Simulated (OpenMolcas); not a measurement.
# Pm²⁺ among point charges: CASSCF levels and susceptibility

Aim: the splitting of the states of Pm²⁺ in the field of 7 point charges, its lowest levels with spin-orbit coupling and its magnetic susceptibility.

The numbers are computed with OpenMolcas 26.06 (state-averaged CASSCF, spin-orbit coupling by RASSI with atomic mean-field integrals), except any that are marked as measured or tabulated.

**1. The atom as given**

- Species: Pm²⁺ (promethium, Z = 61, 59 electrons)
- Basis: ANO-RCC-VTZP [8s7p5d3f2g1h], 104 functions
- Scalar Hamiltonian: DKH2, point nucleus
- Inactive shells: 1s 2s 2p 3s 3p 3d 4s 4p 4d 5s 5p
- Active space: 5 electrons in 7 orbitals (4f)
- Some configurations of this space: 4f⁵
- Orbitals: optimised for the highest spin of each parity, averaged over all roots

Outer shells as boxes (Hund's rule):

4f5
```
4f [↑ ][↑ ][↑ ][↑ ][↑ ][  ][  ]
```

The ion sits among 7 point charges of -1 e arranged as a pentagonal bipyramid (D5h), 2.69 Å from the ion, with the axial distance 2.448 Å.

Each step is its own input file, run in one work folder so that later steps find the files of earlier ones. Labels, J, g values, rates, χT and fits are worked out afterwards by a script from the matrices that RASSI stores.

**2. GATEWAY and SEWARD: basis and integrals**

a.inp reads:

```
&GATEWAY
Coord
1

Pm 0.0 0.0 0.0
Basis=ANO-RCC-VTZP
Group=NoSym
NoMove
AngMom=0.0 0.0 0.0
AMFI
XField
7 Angstrom 0
2.690000 0.000000 0.000000 -1.000000
0.831256 2.558342 0.000000 -1.000000
-2.176256 1.581142 0.000000 -1.000000
-2.176256 -1.581142 0.000000 -1.000000
0.831256 -2.558342 0.000000 -1.000000
0.000000 0.000000 2.447900 -1.000000
0.000000 0.000000 -2.447900 -1.000000
&SEWARD
```

On the command line:

```bash
> OMP_NUM_THREADS=1 MOLCAS_MEM=2252 MOLCAS_PROJECT=a pymolcas a.inp > a.log
```

Output:

```text
Basis set label: PM.ANO-RCC...8S7P5D3F2G1H.

      Electronic valence basis set:
      ------------------
      Associated Effective Charge  61.000000 au
      Associated Actual Charge     61.000000 au
      Nuclear Model: Point charge

      Shell  nPrim  nBasis  Cartesian Spherical Contaminant
         s      25       8        X
         p      22       7        X
         d      15       5                 X
         f      11       3                 X
         g       4       2                 X
         h       2       1                 X
                  Relativistic Douglas-Kroll-Hess integrals:
                    - DKH order of Hamiltonian: 2
                    - DKH order of Properties : 0
                  Atomic mean-field integrals
```

**3. Reference wave functions, sextets, 21 roots**

a.inp reads:

```
&RASSCF
FileOrb=start.orb
Symmetry=1
Spin=6
nActEl=5 0 0
Inactive=27
Ras2=7
CIRoot=21 21 1
SDav=21
CIMx=300
Iter=120 100
PrWF=0.3
OrbListing=Nothing
MaxOrb=0
>>> COPY $Project.JobIph JOB001
```

start.orb holds the contracted functions of the basis, ordered by shell, or the orbitals of the step before.

Output, cut to the lines that bear on the results:

```text
[...]
      Number of active orbitals                  7
[...]
      Spin quantum number                      2.5
[...]
      Active orbitals                            7
[...]
      Number of CSFs                            21
      Number of root(s) required                21
[...]
      Convergence after 15 iterations
[...]
      Natural orbitals and occupation numbers for root  1
      sym 1:   0.294041   0.852979   0.294041   0.852980   0.852979   0.852980   1.000000
      Natural orbitals and occupation numbers for root  2
      sym 1:   1.000000   0.852980   0.852980   0.294041   0.852979   0.852979   0.294041
      Natural orbitals and occupation numbers for root  3
      sym 1:   0.500004   1.000000   1.000000   0.500004   0.499996   1.000000   0.499996
::    RASSCF root number  1 Total energy: -10014.46628477
::    RASSCF root number  2 Total energy: -10014.46628477
::    RASSCF root number  3 Total energy: -10014.46595779
[...]
::    RASSCF root number 18 Total energy: -10014.43804370
::    RASSCF root number 19 Total energy: -10014.33873712
::    RASSCF root number 20 Total energy: -10014.33873712
::    RASSCF root number 21 Total energy: -10014.33823135
```

**4. Reference wave functions, quartets, 162 roots**

a.inp reads:

```
&RASSCF
FileOrb=start.orb
Symmetry=1
Spin=4
nActEl=5 0 0
Inactive=27
Ras2=7
CIRoot=162 162 1
SDav=224
CIMx=300
Iter=120 100
PrWF=0.3
OrbListing=Nothing
MaxOrb=0
CIOnly
>>> COPY $Project.JobIph JOB002
```

On the command line:

```bash
> OMP_NUM_THREADS=1 MOLCAS_MEM=2252 MOLCAS_PROJECT=a pymolcas a.inp > a.log
```

Output, cut to the lines that bear on the results:

```text
[...]
      Number of active orbitals                  7
[...]
      Spin quantum number                      1.5
[...]
      Active orbitals                            7
[...]
      Number of CSFs                           224
      Number of root(s) required               162
[...]
      Natural orbitals and occupation numbers for root  1
      sym 1:   0.620177   0.920035   0.668853   0.581372   0.669350   0.920035   0.620177
      Natural orbitals and occupation numbers for root  2
      sym 1:   0.620177   0.920035   0.669351   0.581372   0.668852   0.920035   0.620177
      Natural orbitals and occupation numbers for root  3
      sym 1:   0.587193   0.844924   0.799545   0.369416   0.799544   0.844770   0.754607
::    RASSCF root number  1 Total energy: -10014.37649117
::    RASSCF root number  2 Total energy: -10014.37649117
::    RASSCF root number  3 Total energy: -10014.37640846
[...]
::    RASSCF root number 27 Total energy: -10014.37441977
::    RASSCF root number 28 Total energy: -10014.37441977
::    RASSCF root number 29 Total energy: -10014.37436017
::    RASSCF root number 30 Total energy: -10014.37436017
```

CIOnly: the orbitals of an earlier block are kept, and only the CI is solved.

**5. CASSCF: doublets, 162 roots**

a.inp reads:

```
&RASSCF
FileOrb=start.orb
Symmetry=1
Spin=2
nActEl=5 0 0
Inactive=27
Ras2=7
CIRoot=162 162 1
SDav=490
CIMx=300
Iter=120 100
PrWF=0.3
OrbListing=Nothing
MaxOrb=0
CIOnly
>>> COPY $Project.JobIph JOB003
```

Output, cut to the lines that bear on the results:

```text
[...]
      Number of active orbitals                  7
[...]
      Spin quantum number                      0.5
[...]
      Active orbitals                            7
[...]
      Number of CSFs                           490
      Number of root(s) required               162
[...]
      Natural orbitals and occupation numbers for root  1
      sym 1:   0.642283   0.851278   0.791012   0.431136   0.790728   0.851279   0.642283
      Natural orbitals and occupation numbers for root  2
      sym 1:   0.642283   0.851278   0.790728   0.431136   0.791012   0.851279   0.642283
      Natural orbitals and occupation numbers for root  3
      sym 1:   0.593255   0.925614   0.693015   0.593255   0.634624   0.925614   0.634624
::    RASSCF root number  1 Total energy: -10014.33141899
::    RASSCF root number  2 Total energy: -10014.33141899
::    RASSCF root number  3 Total energy: -10014.33133225
[...]
::    RASSCF root number 27 Total energy: -10014.32439164
::    RASSCF root number 28 Total energy: -10014.32401827
::    RASSCF root number 29 Total energy: -10014.32401827
::    RASSCF root number 30 Total energy: -10014.32388388
```

CIOnly: the orbitals of an earlier block are kept, and only the CI is solved.

**6. RASSI: spin-orbit coupling between the states**

a.inp reads:

```
&RASSI
NrOfJobIphs=3 21 108 41
1 2 3 4 5 6 7 8 9 10 11 12 13 14 15 16 17 18 19 20 21
1 2 3 4 5 6 7 8 9 10 11 12 13 14 15 16 17 18 19 20 21 22 23 24 25 26 27
28 29 30 31 32 33 34 35 36 37 38 39 40 41 42 43 44 45 46 47 48 49 50 51
52 53 54 55 56 57 58 59 60 61 62 63 64 65 66 67 68 69 70 71 72 73 74 75
76 77 78 79 80 81 82 83 84 85 86 87 88 89 90 91 92 93 94 95 96 97 98 99
100 101 102 103 104 105 106 107 108
1 2 3 4 5 6 7 8 9 10 11 12 13 14 15 16 17 18 19 20 21 22 23 24 25 26 27
28 29 30 31 32 33 34 35 36 37 38 39 40 41
IphNames
JOB001
JOB002
JOB003
EJob
SpinOrbit
DIPRint=1.0
SOCoupling=1000.0
Subsets=2
Property=9
'ANGMOM' 1 'ANGMOM' 2 'ANGMOM' 3 'MLTPL  1' 1 'MLTPL  1' 2 'MLTPL  1' 3
'AMFI' 1 'AMFI' 2 'AMFI' 3
SOProperty=3
'ANGMOM' 1 'ANGMOM' 2 'ANGMOM' 3
```

Output, cut to the lines that bear on the results:

```text
SPIN-FREE ENERGIES:
  (Shifted by EMIN (a.u.) =     -10014.4662847736)
 SF State       Relative EMIN(au)   Rel lowest level(eV)    D:o, cm**(-1)      L_eff
     1             0.0000000000        0.0000000000              0.0000         5.0
     2             0.0000000000        0.0000000000              0.0000         5.0
     3             0.0003269859        0.0088977385             71.7651         5.0
     4             0.0003269859        0.0088977385             71.7651         5.0
     5             0.0004510488        0.0122736631             98.9938         5.0
     6             0.0004510488        0.0122736631             98.9938         5.0
     7             0.0009659718        0.0262854330            212.0063         5.0
     8             0.0009659742        0.0262854962            212.0068         5.0
     9             0.0011776707        0.0320460529            258.4688         5.0
    10             0.0016395893        0.0446154988            359.8483         5.0
[...]
Eigenvalues of complex Hamiltonian:
   -----------------------------------
  (Shifted by EMIN (a.u.) =     -10014.4662847736)
 SO State       Relative EMIN(au)   Rel lowest level(eV)    D:o, cm**(-1)     J-value
     1            -0.0156190098        0.0000000000              0.0000         2.1
     2            -0.0156190098        0.0000000000              0.0000         2.1
     3            -0.0152826537        0.0091527161             73.8216         2.5
     4            -0.0152826537        0.0091527161             73.8216         2.5
     5            -0.0150836473        0.0145679573            117.4985         1.2
     6            -0.0150836473        0.0145679573            117.4985         1.2
     7            -0.0116979183        0.1066983357            860.5801         3.5
     8            -0.0116979183        0.1066983357            860.5801         3.5
     9            -0.0114727103        0.1128265587            910.0076         3.2
    10            -0.0114727103        0.1128265587            910.0076         3.2
    11            -0.0114462461        0.1135466841            915.8158         1.5
[...]
```

Time for these steps: 1.7 min (1 thread of Arm Neoverse V1, shared host).

Spin-free states:

```csv
state,degeneracy,E (cm-1),free-ion L (%)
sextet,2,0,H (100)
sextet,2,72,H (100)
sextet,2,99,H (100)
sextet,2,212,H (100)
sextet,1,258,H (100)
sextet,2,360,H (100)
sextet,2,6103,F (100)
sextet,2,6132,F (100)
sextet,2,6152,F (100)
sextet,1,6198,F (100)
quartet,2,19707,I (97)
quartet,2,19726,I (88)
quartet,2,19764,I (98)
quartet,2,19802,I (76)
quartet,2,19919,I (83)
quartet,1,19984,I (99)
quartet,2,20009,M (92)
quartet,2,20019,M (99)
quartet,2,20072,I (92)
quartet,1,20083,M (98)
quartet,1,20084,M (98)
quartet,2,20093,F (75)
quartet,1,20126,F (99)
quartet,2,20128,F (82)
```

With spin-orbit coupling:

| E (cm-1) | Degeneracy | 2S+1 | J | abs mJ (%) | g |
| --- | --- | --- | --- | --- | --- |
| 0.0 | 2 | 6 | 2.51 | 3/2 (100) | 0.00 0.00 0.56 |
| 73.8 | 2 | 6 | 2.51 | 1/2 (100) | 0.12 1.04 1.04 |
| 117.5 | 2 | 6 | 2.53 | 5/2 (100) | 0.00 0.00 2.01 |
| 860.6 | 2 | 6 | 3.50 | 1/2 (100) | 1.06 3.56 3.56 |
| 910.0 | 2 | 6 | 3.50 | 3/2 (100) | 0.00 0.00 2.49 |
| 915.8 | 2 | 6 | 3.52 | 7/2 (100) | 0.00 0.00 6.23 |
| 947.5 | 2 | 6 | 3.48 | 5/2 (100) | 0.00 0.00 3.60 |
| 1863 | 2 | 6 | 4.50 | 1/2 (100) | 1.11 5.49 5.49 |
| 1896 | 2 | 6 | 4.50 | 3/2 (100) | 0.00 0.00 3.23 |
| 1918 | 2 | 6 | 4.52 | 9/2 (100) | 0.00 0.00 10.02 |
| 1936 | 2 | 6 | 4.50 | 5/2 (100) | 0.00 0.00 5.16 |
| 1953 | 2 | 6 | 4.49 | 7/2 (100) | 0.00 0.00 7.21 |
| 3013 | 2 | 6 | 5.50 | 1/2 (100) | 1.23 7.31 7.31 |
| 3022 | 2 | 6 | 5.50 | 3/2 (100) | 0.00 0.00 3.63 |
| 3041 | 2 | 6 | 5.50 | 5/2 (100) | 0.00 0.00 5.92 |
| 3060 | 2 | 6 | 5.49 | 7/2 (100) | 0.00 0.00 8.21 |
| 3072 | 2 | 6 | 5.49 | 9/2 (100) | 0.00 0.00 10.65 |
| 3077 | 2 | 6 | 5.51 | 11/2 (100) | 0.00 0.00 13.55 |
| 4240 | 2 | 6 | 6.50 | 7/2 (100) | 0.00 0.00 8.87 |
| 4247 | 2 | 6 | 6.50 | 5/2 (100) | 0.00 0.00 6.44 |
| 4251 | 2 | 6 | 6.49 | 9/2 (100) | 0.00 0.00 11.33 |
| 4263 | 2 | 6 | 6.49 | 3/2 (100) | 0.00 0.00 3.93 |
| 4274 | 2 | 6 | 6.49 | 1/2 (100) | 1.32 9.03 9.03 |
| 4284 | 2 | 6 | 6.49 | 11/2 (100) | 0.00 0.00 13.95 |

The table of states holds 24 of 99 computed; the rest, higher up, is left out. Principal g values are given for doublets only; a zero marks a field direction without first-order Zeeman splitting.

Powder χT (cm³ K/mol): 0.01 at 2 K, 0.02 at 5 K, 0.03 at 10 K, 0.05 at 20 K, 0.10 at 50 K, 0.17 at 100 K, 0.22 at 150 K, 0.27 at 200 K, 0.33 at 250 K, 0.38 at 300 K.

Stevens parameters of the J = 5/2 multiplet, 117 cm⁻¹ wide (cm⁻¹): B20 = 3.479e+00, B40 = 3.156e-01.

Orbitals of the lowest block (energies include the constant potential of the surroundings):

```csv
shell,space,energy (hartree),mean occupation,⟨r²⟩ (bohr²)
1s,inactive,-1665.8428,2.000,0.000698
2s,inactive,-274.3619,2.000,0.0115
2p,inactive,-245.1510,6.000,0.00920
3s,inactive,-60.8508,2.000,0.0769
3p,inactive,-51.4240,6.000,0.0769
3d,inactive,-38.2845,10.000,0.0653
4s,inactive,-12.1104,2.000,0.397
4p,inactive,-8.9086,6.000,0.448
4d,inactive,-4.2233,10.000,0.554
4f,RAS2,,5.000,1.23
5s,inactive,-0.9555,2.000,2.43
5p,inactive,-0.0939,6.000,3.27
```

**7. Results**

| quantity | value |
| --- | --- |
| method | CASSCF |
| spin-free ground state | sextet, 2-fold in its orbital part |
| first state of the same spin within the active space | sextet at 71.8 cm⁻¹ |
| lowest level | 2-fold, g = 0.00, 0.00, 0.56 |
| next level | 73.8 cm⁻¹ |
| χT at 300 K | 0.38 cm³ K/mol |
| effective moment at 300 K | 1.75 μB |

The spin-free ground state (sextet) comes to 100 % from free-ion H terms and keeps the highest spin of the shell. The quartets, doublets rest on orbitals optimised for another spin in at least one step, which raises them against the optimised states. Not all states of the active space went into the spin-orbit step. High states of lower spin are left out of the spin-orbit mixing, and CASSCF puts spin-flip levels too high. Point charges carry no covalency, so the field is a model and not that of real ligands.
